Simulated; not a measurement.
HfTaCN under changes of volume

One of the cells (11.570 Å³/atom); the others are scaled copies at fixed shape and fractional positions:

```
Ta Hf N C
1.0
     1.59696    0.92200    5.23866
    -1.59696    0.92200    5.23866
     0.00000   -1.84401    5.23866
Ta Hf N C
1 1 1 1
Direct
  0.25366 0.25366 0.25366
  0.74708 0.74708 0.74708
  0.50174 0.50174 0.50174
  0.99753 0.99753 0.99753
```

The cell comes from a database or a generator and needn't be the stable form of this composition.

| Property | Result |
| --- | --- |
| Program | unnamed code |
| Functional | LDA |
| Potentials or basis | built-in PAW |
| Cutoff | 420 eV (not typed: the program's choice for these potentials) |
| k mesh | 10 × 10 × 10 |
| Occupations | fermi-dirac, width 0.05 eV |
| Spin | no spin polarisation |

```csv
volume (Å³/atom),energy over the lowest point (meV/atom),pressure (GPa),largest force (eV/Å)
10.876,1.47,4.5,0.477
11.107,0.00,-2.4,0.358
11.339,7.97,-8.5,0.247
11.570,24.36,-14.0,0.142
11.802,?,?,?
12.033,79.06,-23.4,0.111
12.264,115.87,-27.4,0.133
```

What does the run at 11.802 Å³/atom give?

Energy over the lowest point 48.30 meV/atom; pressure -19.0 GPa; largest force 0.116 eV/Å.

Worked out: A Birch-Murnaghan fit of order 3 (a polynomial in V^(-2/3)) to the other rows has its minimum at 11.02 Å³/atom with B0 = V·E''(V) = 322 GPa and B' = 4.2 at fixed shape and positions, which overstates the stiffness. It gives 48.37 meV/atom at 11.802 Å³/atom, against the run's 48.30, and -dE/dV = -19.0 GPa, against -19.0.

Energies are extrapolated to zero smearing.

Caveats: the PAW data sets come from PBE, with cores solved anew for the run's functional, which leaves a small shift of forces and pressure.

Timing: 7 timed runs behind this (LDA single point; inputs of 4 atoms) needed 12 to 21 s of wall time each (median 14 s), on 2 threads of Arm Neoverse N1. Launch command: `dft run input.yaml --threads 2 --pin off --max-ram 5632MiB --backend cpu --events-out ev --progress --plain --runs-dir out`. The hosts were shared, and the program was a development build.
